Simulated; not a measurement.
# Ta2C: symmetry broken, then relaxed, part 2 of 3

This session takes Ta2C and sets out to disturb the structure and relax it again and break the symmetry and see whether a relaxation comes back.

DFT PBEsol, scalar-relativistic, plane waves, PAW. Earlier steps stand in the parts before.

## Step 5: Relaxing from there

input.yaml reads:

```yaml
crystal:
  lattice:
    - [-3.0953006932, 0.0, 0.0]
    - [0.0, 0.0, -4.9210803033]
    - [0.0, -5.3612180653, 0.0]
  atoms:
    - { symbol: Ta, position: [0.5108822578, 0.7652612496, 0.1762237506] }
    - { symbol: Ta, position: [-0.0108822578, 0.728986362, 0.6571095828] }
    - { symbol: Ta, position: [0.0053066835, 0.2802849331, 0.3161859196] }
    - { symbol: Ta, position: [0.4946933165, 0.2254674553, 0.850480747] }
    - { symbol: C, position: [0.0562749638, -0.0190110286, 0.0266351916] }
    - { symbol: C, position: [0.4437250362, 0.0190110286, 0.4733648084] }
basis:
  ecutwfc: 420
kpoints:
  mp_grid: { grid: [12, 8, 6] }
hamiltonian:
  xc: pbesol
scf:
  occupations: { method: gaussian, width: 0.15 }
output:
  forces: true
  stress: true
  eigenvalues: true
relax:
  adjacent_minimum: "off"
  f_tol: 0.01
  max_steps: 80
  cell: { stress_tol: 0.1 }
```

Started as:

```
$ dft run input.yaml --threads 2 --pin off --max-ram 5120MiB --backend cpu --events-out ev --progress --plain --runs-dir out
```

The program printed:

```text
Warning: RAYON_NUM_THREADS=2 ignored (pool sized by the plan → 2); use --threads N
Engine: dft, aarch64-unknown-linux-gnu
Pseudopotentials: kind: paw
Pseudopotential: Ta, paw, valence charge 13, recommended cutoff 420 eV (normal), Ta.paw
Pseudopotential: C, paw, valence charge 4, recommended cutoff 420 eV (normal), C.paw
Functional definition: PBEsol
  exchange = pbesol_x
  correlation = pbesol_c
Crystal: 6 atoms, lattice volume = 81.663 Å³
Basis set: ecut = 420 eV, 1603 PW (Γ), exchange–correlation on 48×72×72 points (8 copies of the dense FFT grid, shifted against one another)
Bands: 36, of which v1, the nominal top of the filled ones, is band 30 counted from 1 (29 counted from 0)
Symmetry: 1 space group operations
Space group: P1 (ITA 1), of the structure as read, at distance tolerance 4.3e-5 Å
k-points: 292 of 576 (time reversal used)
Non-local potential: Ta, projectors of the file, l = 0: 3, l = 1: 2, l = 2: 2, l = 3: 1
Non-local potential: C, projectors of the file, l = 0: 2, l = 1: 2, l = 2: 1
PAW form: soft (Blöchl's): semilocal exchange-correlation on the pseudo side does not see the compensation charge
PAW frozen core: Ta, regenerated for the run's functional, and the local potential with it (the file was generated under x = pbe(κ = 0.804, μ = 0.2195149727645171), c = pbe(β = 0.06672455060314922))
PAW frozen core: C, regenerated for the run's functional, and the local potential with it (the file was generated under x = pbe(κ = 0.804, μ = 0.2195149727645171), c = pbe(β = 0.06672455060314922))
PAW one-centre angular grid: Ta, 590 points (default); XC on 64 Gauss nodes
PAW one-centre angular grid: C, 110 points (default); XC on 64 Gauss nodes
Initial density: superposition of atomic densities (neutral atoms: chi_scale 0, normalization atom), corrected by the library's trained network
Initial wavefunctions: pseudopotential atomic-orbital guess
Functional: x = pbesol(κ = 0.804, μ = 0.12345679012345678), c = pbesol(β = 0.046)
SCF iter   1: F=—  HF=-39721.555357 eV  |F-HF|=—  |Δ(HF+E_count)|=         —  Δρ=6.26e-3  dr2=3.35e-2  ethr=1.77e-3  ⟨swp⟩=4.9  Hψ=41005  notcnv=0
preconditioner: auto → Kerker (q_TF=auto, 2.592 Å⁻¹)  [metal: Δε(μ)=0.007 eV  Ē_g=6.617 eV  σ=0.150 eV  W_gap=0.03  n_scr=22 (ndim 8)  ℏωp=21.7 eV  f_vac=0.000  D(μ)=1.75/eV (n_scr^D=8)]
SCF iter   2: F=—  HF=-39721.550476 eV  |F-HF|=—  |Δ(HF+E_count)|=   4.88e-3  Δρ=3.67e-3  dr2=9.05e-3  ethr=5.58e-5  ⟨swp⟩=1.0  Hψ=12858  notcnv=0
SCF iter   3: F=—  HF=-39721.548592 eV  |F-HF|=—  |Δ(HF+E_count)|=   1.88e-3  Δρ=7.16e-4  dr2=6.22e-4  ethr=1.51e-5  ⟨swp⟩=2.4  Hψ=13084  notcnv=0
SCF iter   4: F=—  HF=-39721.548460 eV  |F-HF|=—  |Δ(HF+E_count)|=   1.32e-4  Δρ=1.86e-4  dr2=3.00e-5  ethr=1.04e-6  ⟨swp⟩=2.0  Hψ=13224  notcnv=0
SCF iter   5: F=—  HF=-39721.548457 eV  |F-HF|=—  |Δ(HF+E_count)|=   2.71e-6  Δρ=5.90e-5  dr2=4.66e-6  ethr=5.01e-8  ⟨swp⟩=2.0  Hψ=14300  notcnv=0
SCF iter   6: F=—  HF=-39721.548456 eV  |F-HF|=—  |Δ(HF+E_count)|=   1.03e-6  Δρ=1.28e-5  dr2=2.21e-7  ethr=7.77e-9  ⟨swp⟩=2.0  Hψ=14294  notcnv=0
SCF iter   7: F=-39721.548456 eV  HF=-39721.548456 eV  |F-HF|=1.66e-8  |Δ(HF+E_count)|=   4.47e-8  Δρ=3.55e-6  dr2=2.06e-8  ethr=1.67e-10  ⟨swp⟩=9.7  Hψ=40375  notcnv=0
SCF 1 converged in 7 iterations: F = -39721.548456 eV  dr2 = 2.06e-8
relax step   1: F+E_penalty+E_count = -39721.54845604 eV  Δ(F+E_penalty+E_count) = +0.000e0 eV  max|allowed force component| = 4.477e0 eV/Å  Δτ_max = 0.0000 Å  P = +7.505 GPa  Ω = 81.663 Å³  (7 SCF iters, dr2 threshold 1.00e-7 eV, accepted)
Crystal: 6 atoms, lattice volume = 82.026 Å³
Basis set: ecut = 420 eV, 1605 PW (Γ), exchange–correlation on 48×72×72 points (8 copies of the dense FFT grid, shifted against one another)
Initial density: handed on by an earlier stage of this run
Initial wavefunctions: those handed on with the density
iter 1 solved again at ethr=1.83e-3 eV; its pass at ethr=3.10e-3 eV (dr2=1.10e0 eV) is discarded
SCF iter   1: F=—  HF=-39723.315735 eV  |F-HF|=—  |Δ(HF+E_count)|=         —  Δρ=2.59e-2  dr2=1.12e0  ethr=1.83e-3  ⟨swp⟩=1.0  Hψ=60177  notcnv=0
preconditioner: auto → Kerker (q_TF=auto, 2.590 Å⁻¹)  [metal: Δε(μ)=0.010 eV  Ē_g=6.714 eV  σ=0.150 eV  W_gap=0.04  n_scr=22 (ndim 8)  ℏωp=21.7 eV  f_vac=0.000  D(μ)=1.42/eV (n_scr^D=8)]
SCF iter   2: F=—  HF=-39723.157316 eV  |F-HF|=—  |Δ(HF+E_count)|=   1.58e-1  Δρ=1.34e-2  dr2=2.46e-1  ethr=1.83e-3  ⟨swp⟩=1.9  Hψ=11469  notcnv=0
SCF iter   3: F=—  HF=-39723.097503 eV  |F-HF|=—  |Δ(HF+E_count)|=   5.98e-2  Δρ=3.35e-3  dr2=2.12e-2  ethr=4.10e-4  ⟨swp⟩=2.2  Hψ=14112  notcnv=0  defer=4
SCF iter   4: F=—  HF=-39723.092110 eV  |F-HF|=—  |Δ(HF+E_count)|=   5.39e-3  Δρ=8.63e-4  dr2=7.32e-4  ethr=3.54e-5  ⟨swp⟩=2.0  Hψ=14976  notcnv=0  defer=6
SCF iter   5: F=—  HF=-39723.091898 eV  |F-HF|=—  |Δ(HF+E_count)|=   2.13e-4  Δρ=2.29e-4  dr2=6.67e-5  ethr=1.22e-6  ⟨swp⟩=2.0  Hψ=14651  notcnv=0  defer=6
SCF iter   6: F=—  HF=-39723.091880 eV  |F-HF|=—  |Δ(HF+E_count)|=   1.77e-5  Δρ=5.40e-5  dr2=3.57e-6  ethr=1.11e-7  ⟨swp⟩=2.0  Hψ=14481  notcnv=0  defer=19
SCF iter   7: F=-39723.091879 eV  HF=-39723.091879 eV  |F-HF|=1.20e-7  |Δ(HF+E_count)|=   5.51e-7  Δρ=9.54e-6  dr2=1.48e-7  ethr=1.00e-9  ⟨swp⟩=9.5  Hψ=49877  notcnv=0
SCF 2 converged in 7 iterations: F = -39723.091879 eV  dr2 = 1.48e-7
relax step   2: F+E_penalty+E_count = -39723.09187915 eV  Δ(F+E_penalty+E_count) = -1.543e0 eV  max|allowed force component| = 1.756e0 eV/Å  Δτ_max = 0.1947 Å  P = +0.640 GPa  Ω = 82.026 Å³  energy of the carried Pulay correction = -4.123e-4 eV  (7 SCF iters, dr2 threshold 6.00e-7 eV, accepted)
Crystal: 6 atoms, lattice volume = 81.620 Å³
Basis set: ecut = 420 eV, 1595 PW (Γ), exchange–correlation on 48×72×72 points (8 copies of the dense FFT grid, shifted against one another)
iter 1 solved again at ethr=2.21e-4 eV; its pass at ethr=3.10e-3 eV (dr2=1.32e-1 eV) is discarded
SCF iter   1: F=—  HF=-39723.398841 eV  |F-HF|=—  |Δ(HF+E_count)|=         —  Δρ=1.13e-2  dr2=1.35e-1  ethr=2.21e-4  ⟨swp⟩=1.0  Hψ=55548  notcnv=0
preconditioner: auto → Kerker (q_TF=auto, 2.592 Å⁻¹)  [metal: Δε(μ)=0.010 eV  Ē_g=6.712 eV  σ=0.150 eV  W_gap=0.04  n_scr=22 (ndim 8)  ℏωp=21.7 eV  f_vac=0.000  D(μ)=1.14/eV (n_scr^D=4)]
SCF iter   2: F=—  HF=-39723.372634 eV  |F-HF|=—  |Δ(HF+E_count)|=   2.62e-2  Δρ=6.30e-3  dr2=4.62e-2  ethr=2.21e-4  ⟨swp⟩=1.0  Hψ=10512  notcnv=0
SCF iter   3: F=—  HF=-39723.357058 eV  |F-HF|=—  |Δ(HF+E_count)|=   1.56e-2  Δρ=1.03e-3  dr2=2.48e-3  ethr=7.70e-5  ⟨swp⟩=2.0  Hψ=14594  notcnv=0
SCF iter   4: F=—  HF=-39723.356470 eV  |F-HF|=—  |Δ(HF+E_count)|=   5.88e-4  Δρ=3.90e-4  dr2=1.86e-4  ethr=4.13e-6  ⟨swp⟩=2.0  Hψ=14217  notcnv=0
SCF iter   5: F=—  HF=-39723.356426 eV  |F-HF|=—  |Δ(HF+E_count)|=   4.32e-5  Δρ=6.42e-5  dr2=4.06e-6  ethr=3.10e-7  ⟨swp⟩=2.0  Hψ=14435  notcnv=0
SCF iter   6: F=—  HF=-39723.356426 eV  |F-HF|=—  |Δ(HF+E_count)|=   9.05e-7  Δρ=1.85e-5  dr2=6.74e-7  ethr=1.00e-9  ⟨swp⟩=8.1  Hψ=50658  notcnv=0
SCF iter   7: F=-39723.356425 eV  HF=-39723.356425 eV  |F-HF|=2.57e-8  |Δ(HF+E_count)|=   1.31e-7  Δρ=5.15e-6  dr2=3.53e-8  ethr=1.00e-9  ⟨swp⟩=4.0  Hψ=33366  notcnv=0
SCF 3 converged in 7 iterations: F = -39723.356425 eV  dr2 = 3.53e-8
relax step   3: F+E_penalty+E_count = -39723.35642536 eV  Δ(F+E_penalty+E_count) = -2.645e-1 eV  max|allowed force component| = 7.106e-2 eV/Å  Δτ_max = 0.0806 Å  P = +0.179 GPa  Ω = 81.620 Å³  energy of the carried Pulay correction = +4.935e-5 eV  (7 SCF iters, dr2 threshold 6.00e-7 eV, accepted)
Crystal: 6 atoms, lattice volume = 81.682 Å³
iter 1 solved again at ethr=6.96e-7 eV; its pass at ethr=3.10e-3 eV (dr2=4.18e-4 eV) is discarded
SCF iter   1: F=—  HF=-39723.357994 eV  |F-HF|=—  |Δ(HF+E_count)|=         —  Δρ=7.43e-4  dr2=4.92e-4  ethr=6.96e-7  ⟨swp⟩=3.1  Hψ=58061  notcnv=0
preconditioner: auto → Kerker (q_TF=auto, 2.592 Å⁻¹)  [metal: Δε(μ)=0.016 eV  Ē_g=6.707 eV  σ=0.150 eV  W_gap=0.06  n_scr=22 (ndim 8)  ℏωp=21.7 eV  f_vac=0.000  D(μ)=1.16/eV (n_scr^D=4)]
SCF iter   2: F=—  HF=-39723.357911 eV  |F-HF|=—  |Δ(HF+E_count)|=   8.34e-5  Δρ=4.03e-4  dr2=1.41e-4  ethr=6.96e-7  ⟨swp⟩=2.0  Hψ=11623  notcnv=0
SCF iter   3: F=—  HF=-39723.357867 eV  |F-HF|=—  |Δ(HF+E_count)|=   4.43e-5  Δρ=7.00e-5  dr2=8.65e-6  ethr=2.34e-7  ⟨swp⟩=2.0  Hψ=14226  notcnv=0
SCF iter   4: F=-39723.357864 eV  HF=-39723.357864 eV  |F-HF|=3.84e-7  |Δ(HF+E_count)|=   2.18e-6  Δρ=2.14e-5  dr2=5.50e-7  ethr=1.00e-9  ⟨swp⟩=4.7  Hψ=49034  notcnv=0
SCF 4 converged in 4 iterations: F = -39723.357864 eV  dr2 = 5.50e-7
relax step   4: F+E_penalty+E_count = -39723.35786406 eV  Δ(F+E_penalty+E_count) = -1.439e-3 eV  max|allowed force component| = 2.826e-3 eV/Å  Δτ_max = 0.0042 Å  P = -0.113 GPa  Ω = 81.682 Å³  energy of the carried Pulay correction = -2.094e-5 eV  (4 SCF iters, dr2 threshold 6.00e-7 eV, accepted)
Crystal: 6 atoms, lattice volume = 81.649 Å³
iter 1 solved again at ethr=7.77e-9 eV; its pass at ethr=3.10e-3 eV (dr2=4.66e-6 eV) is discarded
SCF iter   1: F=—  HF=-39723.357948 eV  |F-HF|=—  |Δ(HF+E_count)|=         —  Δρ=9.04e-5  dr2=5.93e-6  ethr=7.77e-9  ⟨swp⟩=3.1  Hψ=56854  notcnv=0
preconditioner: auto → Kerker (q_TF=auto, 2.592 Å⁻¹)  [metal: Δε(μ)=0.020 eV  Ē_g=6.711 eV  σ=0.150 eV  W_gap=0.08  n_scr=22 (ndim 8)  ℏωp=21.7 eV  f_vac=0.000  D(μ)=1.15/eV (n_scr^D=4)]
SCF iter   2: F=—  HF=-39723.357959 eV  |F-HF|=—  |Δ(HF+E_count)|=   1.08e-5  Δρ=4.45e-5  dr2=1.26e-6  ethr=7.77e-9  ⟨swp⟩=2.0  Hψ=13285  notcnv=0
SCF iter   3: F=-39723.357958 eV  HF=-39723.357958 eV  |F-HF|=3.81e-8  |Δ(HF+E_count)|=   3.69e-7  Δρ=9.93e-6  dr2=7.63e-8  ethr=4.17e-10  ⟨swp⟩=4.2  Hψ=42896  notcnv=0
SCF 5 converged in 3 iterations: F = -39723.357958 eV  dr2 = 7.63e-8
relax step   5: F+E_penalty+E_count = -39723.35795840 eV  Δ(F+E_penalty+E_count) = -9.434e-5 eV  max|allowed force component| = 7.370e-4 eV/Å  Δτ_max = 0.0003 Å  P = +0.002 GPa  Ω = 81.649 Å³  energy of the carried Pulay correction = +1.610e-5 eV  (3 SCF iters, dr2 threshold 2.50e-7 eV, accepted)
Initial wavefunctions: pseudopotential atomic-orbital guess (no wavefunctions were taken with the density)
iter 1 solved again at ethr=1.24e-8 eV; its pass at ethr=3.10e-3 eV (dr2=7.42e-6 eV) is discarded
SCF iter   1: F=—  HF=-39723.357929 eV  |F-HF|=—  |Δ(HF+E_count)|=         —  Δρ=9.94e-6  dr2=7.47e-8  ethr=1.24e-8  ⟨swp⟩=4.1  Hψ=76172  notcnv=0
SCF iter   2: F=—  HF=-39723.357942 eV  |F-HF|=—  |Δ(HF+E_count)|=   1.29e-5  Δρ=6.22e-6  dr2=3.07e-8  ethr=1.25e-10  ⟨swp⟩=2.1  Hψ=14769  notcnv=0
SCF iter   3: F=-39723.357942 eV  HF=-39723.357942 eV  |F-HF|=5.82e-11  |Δ(HF+E_count)|=   9.58e-9  Δρ=6.33e-7  dr2=1.89e-10  ethr=1.00e-12  ⟨swp⟩=5.5  Hψ=50220  notcnv=0
SCF 6 converged in 3 iterations: F = -39723.357942 eV  dr2 = 1.89e-10
relax step   6: F+E_penalty+E_count = -39723.35794160 eV  Δ(F+E_penalty+E_count) = +1.680e-5 eV  max|allowed force component| = 7.600e-4 eV/Å  Δτ_max = 0.0000 Å  P = +0.007 GPa  Ω = 81.649 Å³  stress off target by 1.33e-2 GPa  SCF on the basis re-selected at this cell (its energy is not comparable with the rows above)  (3 SCF iters)
basis re-selected at this cell: Δ(F+E_penalty+E_count) = +1.680e-5 eV, ΔP = +0.004 GPa vs the last step (what re-selecting the basis moved, of the pressure what is left beyond the Pulay correction that the steps carried, after the strain that the cell walked since its last selection, with what the two solves' SCF thresholds leave and, on support functions, any second-order correction that the steps lacked; it is no measure of the basis error at this ecutwfc). This SCF's stress stands 1.33e-2 GPa from its target on what of the cell is left free (relax.cell.stress_tol is 1.00e-1 GPa) and its largest allowed force component is 7.60e-4 eV/Å (relax.f_tol is 1.00e-2 eV/Å): within both
SCF converged after 3 iterations
Free energy (F): -39723.357942 eV
Harris-Foulkes:  -39723.357942 eV  (|F-HF|=5.82e-11)
Internal energy: -39723.344951 eV  (E = F + TS)
E sigma→0 (E₀):  -39723.351447 eV
Entropy (-TS):   -0.012990 eV (-2.165 meV/atom)
Fermi energy:    18.597880 eV
--- Per-component energies (eV) ---
  E_band       = -374.676749
  E_kinetic    = 1645.006806
  E_local      = -2351.765447  (includes V_loc(G=0)·N_el)
  E_nonlocal   = 121.041815
  E_hartree    = 812.106876
  E_xc         = -966.814295
  E_vxc        = -938.321224  (∫ρ·V_xc dr)
  E_paw        = -33280.837552  (= ΣΔE_a)
  E_vpaw       = -474.853103  (= ΣTr[D̂ρ^β])
  E_aug_tail   = 0.000533  (compensation charges beyond the density's cutoff)
  E_ewald      = -5702.980475
  E_core_change = 0.896787  (= ΣΔE_core)
  E_smearing   = -0.012990  (= −TS)
  E_closure    = 0.000000  (closes the sum)
  Σ components = -39723.357942   (vs F -39723.357942, Δ=0.00e0)
--- Forces (eV/Å), atoms counted from 1 ---
  atom   1  Ta    -0.00016735    -0.00025842     0.00073150
  atom   2  Ta    -0.00018846    -0.00055706     0.00075992
  atom   3  Ta    -0.00011213     0.00074916    -0.00060515
  atom   4  Ta     0.00007945     0.00030009    -0.00052632
  atom   5  C      0.00006709    -0.00019199    -0.00034973
  atom   6  C      0.00032149    -0.00004191    -0.00001051
  max |Σ_I F_I| component: 2.85e-7 eV/Å
--- Stress (GPa, compression-positive) ---
        0.010282       0.001860      -0.001687
        0.001860       0.012053       0.000094
       -0.001687       0.000094      -0.002700
  P = ⅓ Tr σ = 0.0065 GPa (0.065 kbar)
--- Band table (eV; the first three rows and the last of 292) ---
  k-point 0: bands = ["-49.1379", "-49.0754", "-49.0655", "-49.0513", "-16.1608", "-16.0806", "-15.9096", "-15.7579", "-15.6432", "-15.4585", "-15.4445", "-15.4441", "-15.4118", "-15.3275", "-15.3273", "-15.2417", "5.5916", "7.3753", "11.7066", "11.8005", "14.2309", "14.5624", "14.8208", "14.9794", "14.9817", "15.5927", "16.7797", "18.3544", "18.5805", "19.1004", "19.1016", "19.7181", "19.7233", "20.9705", "20.9707", "21.4770"]
  k-point 1: bands = ["-49.1342", "-49.0809", "-49.0640", "-49.0509", "-16.1411", "-16.0397", "-15.8745", "-15.8000", "-15.6311", "-15.4874", "-15.4597", "-15.4269", "-15.4053", "-15.3697", "-15.3314", "-15.2491", "5.7269", "7.2864", "11.8661", "11.9056", "14.1459", "14.3226", "14.6198", "14.9780", "15.0037", "15.9722", "16.7380", "18.1890", "18.4819", "18.7435", "19.2984", "19.3713", "19.4775", "21.2546", "21.4098", "21.4305"]
  k-point 2: bands = ["-49.1241", "-49.0939", "-49.0601", "-49.0520", "-16.0849", "-15.9367", "-15.8862", "-15.7701", "-15.6050", "-15.5972", "-15.4991", "-15.4821", "-15.3879", "-15.3669", "-15.3445", "-15.2722", "6.0919", "7.0092", "12.1072", "12.4354", "13.4388", "13.8449", "14.7681", "15.0187", "15.3946", "16.1511", "16.6850", "17.4959", "17.9187", "18.4313", "19.3233", "19.5994", "19.8770", "20.4170", "21.1680", "21.7753"]
  k-point 291: bands = ["-49.0636", "-49.0636", "-49.0631", "-49.0631", "-16.1315", "-16.1315", "-16.1038", "-16.1038", "-15.5369", "-15.5369", "-15.5204", "-15.5204", "-15.4890", "-15.4890", "-15.4678", "-15.4678", "7.2532", "7.2532", "11.7805", "11.7806", "13.9486", "13.9487", "15.0104", "15.0105", "16.0411", "16.0411", "17.4305", "17.4306", "17.6047", "17.6047", "20.1235", "20.1235", "20.1407", "20.1407", "22.9464", "22.9465"]
--- Relaxed structure (5 steps of the walk, 5 accepted, 1 SCFs on fresh bases) ---
  F+E_penalty+E_count = -39723.35794160 eV   max|allowed force component| = 7.600e-4 eV/Å   (the final SCF, on the basis selected at the relaxed cell)
  cell:  # Å, volume = 81.6491 Å³
    - [-3.09562499499348, 1.5053536653267843e-5, -8.327021074903826e-6]
    - [-1.3238758834286041e-5, -0.0012653543128229043, -4.919973019377855]
    - [2.6073490316935927e-5, -5.360936070103812, -0.0013785266613841444]
  atoms:
    - { symbol: Ta, position: [0.4999974086153214, 0.7469959416703905, 0.16675052742184646] }
    - { symbol: Ta, position: [-1.35668788106355e-6, 0.7469962208327042, 0.6667481387287771] }
    - { symbol: Ta, position: [-1.6336431968662169e-6, 0.25300503026319554, 0.33325241270878864] }
    - { symbol: Ta, position: [0.5000011760661439, 0.253005517211201, 0.833250461675381] }
    - { symbol: C, position: [3.601100395978465e-7, -3.466407667787197e-6, -1.5128890022565174e-6] }
    - { symbol: C, position: [0.5000040455395726, 7.564301763451247e-7, 0.4999999723542084] }
```

Wall time 4.3 min (2 threads of Arm Neoverse V1, shared host); peak memory 0.85 GiB.

The steps of the relaxation:

| step | energy from step 1 (eV/cell) | largest force component (eV/Å) | pressure (GPa) | volume (Å³) |
| --- | --- | --- | --- | --- |
| 1 | 0.0000 | 4.4775 | 7.50 | 81.66 |
| 2 | -1.5434 | 1.7564 | 0.64 | 82.03 |
| 3 | -1.8080 | 0.0711 | 0.18 | 81.62 |
| 4 | -1.8094 | 0.0028 | -0.11 | 81.68 |
| 5 | -1.8095 | 0.0007 | 0.00 | 81.65 |
| 6 | -1.8095 | 0.0008 | 0.01 | 81.65 |

Step 1 is the start. Step 6 repeats the geometry before it on a plane-wave basis chosen anew for that cell, so its energy need not be comparable with the rows above.

|  | before | after | change |
| --- | --- | --- | --- |
| a (Å) | 3.095 | 3.096 | 0.0 % |
| b (Å) | 4.921 | 4.920 | 0.0 % |
| c (Å) | 5.361 | 5.361 | 0.0 % |
| α (°) | 90.00 | 89.97 | 0.0 % |
| volume (Å³/atom) | 13.61 | 13.61 | 0.0 % |
| shortest distance (Å) | 1.937 | 2.178 | +12.5 % |
| space group (0.01 Å) | P1 | P-3m1 | changed |

## Step 6: Breaking the symmetry

All Ta atoms moved 0.04 Å in one direction. Displacements in the unstrained cell, with the mean shift removed:

```
atom  ux (Å)  uy (Å)  uz (Å)
 Ta1  -0.006  -0.010  -0.006
 Ta2  -0.006  -0.010  -0.006
 Ta3  -0.006  -0.010  -0.006
 Ta4  -0.006  -0.010  -0.006
  C5   0.013   0.020   0.012
  C6   0.013   0.020   0.012
```

## Step 7: The disturbed cell, one point

input.yaml reads:

```yaml
crystal:
  lattice:
    - [-3.0953006932, 0.0, 0.0]
    - [0.0, 0.0, -4.9210803033]
    - [0.0, -5.3612180653, 0.0]
  atoms:
    - { symbol: Ta, position: [0.5020597552, 0.7483100215, 0.1685601828] }
    - { symbol: Ta, position: [0.0020597552, 0.7483100215, 0.6685601828] }
    - { symbol: Ta, position: [0.0020597552, 0.2540624099, 0.3352268494] }
    - { symbol: Ta, position: [0.5020597552, 0.2540624099, 0.8352268494] }
    - { symbol: C, position: [-0.0041195104, -0.0023724314, -0.0037870322] }
    - { symbol: C, position: [0.4958804896, -0.0023724314, 0.4962129678] }
basis:
  ecutwfc: 420
kpoints:
  mp_grid: { grid: [12, 8, 6] }
hamiltonian:
  xc: pbesol
scf:
  occupations: { method: gaussian, width: 0.15 }
output:
  forces: true
  stress: true
  eigenvalues: true
```

Started as:

```
$ dft run input.yaml --threads 2 --pin off --max-ram 5120MiB --backend cpu --events-out ev --progress --plain --runs-dir out
```

The program printed, cut to the lines that bear on the results:

```text
Warning: RAYON_NUM_THREADS=2 ignored (pool sized by the plan → 2); use --threads N
[...]
[... 4 set-up lines as earlier in the session ...]
[...]
Crystal: 6 atoms, lattice volume = 81.663 Å³
[...]
  atom   3  Ta     0.18518755     0.27687337     0.12203805
  atom   4  Ta     0.18518755     0.27687337     0.12203805
  atom   5  C     -0.36289316    -0.57589458    -0.31568675
  atom   6  C     -0.36289316    -0.57589458    -0.31568675
[...]
--- Stress (GPa, compression-positive) ---
        0.056447      -0.011217      -0.035308
       -0.011217       0.262267       0.162687
       -0.035308       0.162687       0.093268
  P = ⅓ Tr σ = 0.1373 GPa (1.373 kbar)
--- Band table (eV; the first three rows and the last of 292) ---
[...]
```

Wall time 32 s (2 threads of Arm Neoverse V1, shared host); peak memory 0.81 GiB.

(Part 2 of 3 ends here.)
